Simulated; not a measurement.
# Al3GaN4: energy over volume and cell shape

Program: an electronic-structure code. Level of theory: DFT PBE, scalar-relativistic, plane waves, PAW. These are calculated values, not measurements.

### 1 The structure to begin with

Symmetry: P-43m, No. 215, cubic system. The conventional cell has a = 4.439 Å, b = 4.439 Å, c = 4.439 Å, α = 90.00°, β = 90.00°, γ = 90.00°. Around Al (site symmetry -42m) lie 4 N at 1.91 Å. Ga (site symmetry -43m) has 4 N at 1.97 Å as nearest neighbours. Around N (site symmetry 3m) lie 3 Al at 1.91 Å and 1 Ga at 1.97 Å.

Structure file:

```
Al Ga N
1.0
     4.43859    0.00000    0.00000
     0.00000    4.43859    0.00000
     0.00000    0.00000    4.43859
Al Ga N
3 1 4
Direct
  0.50000 0.50000 0.00000
  0.50000 0.00000 0.50000
  0.00000 0.50000 0.50000
  0.00000 0.00000 0.00000
  0.74405 0.74405 0.25595
  0.74405 0.25595 0.74405
  0.25595 0.74405 0.74405
  0.25595 0.25595 0.25595
```

It goes back to a database entry, which need not be the stable form.

This cell was relaxed beforehand with the same method: volume 10.93 Å³/atom, gap on the mesh 3.31 eV.

### 3 The grid

The energy is mapped over volume and the cell's shape.

First coordinate, volume per atom: 7 values from 9.18 to 12.68 Å³. Second coordinate, c/a of the conventional cell: 7 values from 0.834 to 1.200.

Nothing else is relaxed (fractional coordinates fixed). Energies count from the relaxed crystal. Points are written as (first, second).

(The set-up runs are not shown.)

### 4 Grid point (11.51 Å³, 1.200)

input.yaml

```yaml
crystal:
  lattice:
    - [4.2503685069, 0.0, 0.0]
    - [0.0, 4.2503685069, 0.0]
    - [0.0, 0.0, 5.0987420609]
  atoms:
    - { symbol: Al, position: [0.5, 0.5, 0.0] }
    - { symbol: Al, position: [0.5, 0.0, 0.5] }
    - { symbol: Al, position: [0.0, 0.5, 0.5] }
    - { symbol: Ga, position: [0.0, 0.0, 0.0] }
    - { symbol: "N", position: [0.7440500565, 0.7440500565, 0.2559499435] }
    - { symbol: "N", position: [0.7440500565, 0.2559499435, 0.7440500565] }
    - { symbol: "N", position: [0.2559499435, 0.7440500565, 0.7440500565] }
    - { symbol: "N", position: [0.2559499435, 0.2559499435, 0.2559499435] }
basis:
  ecutwfc: 520.0
kpoints:
  mp_grid: { grid: [6, 6, 6] }
hamiltonian:
  xc: pbe
scf:
  occupations: { method: gaussian, width: 0.05 }
output:
  forces: true
  stress: true
  eigenvalues: true
```

On the command line:

```console
dft run input.yaml --threads 2 --pin off --max-ram 4096MiB --backend cpu --events-out ev --progress --plain --runs-dir out
```

Q: Estimate wall time and peak memory on 2 threads of Intel Xeon at 2.50GHz (Skylake/Cascade Lake), shared host.

About 11 s, with a peak of 0.43 GiB.
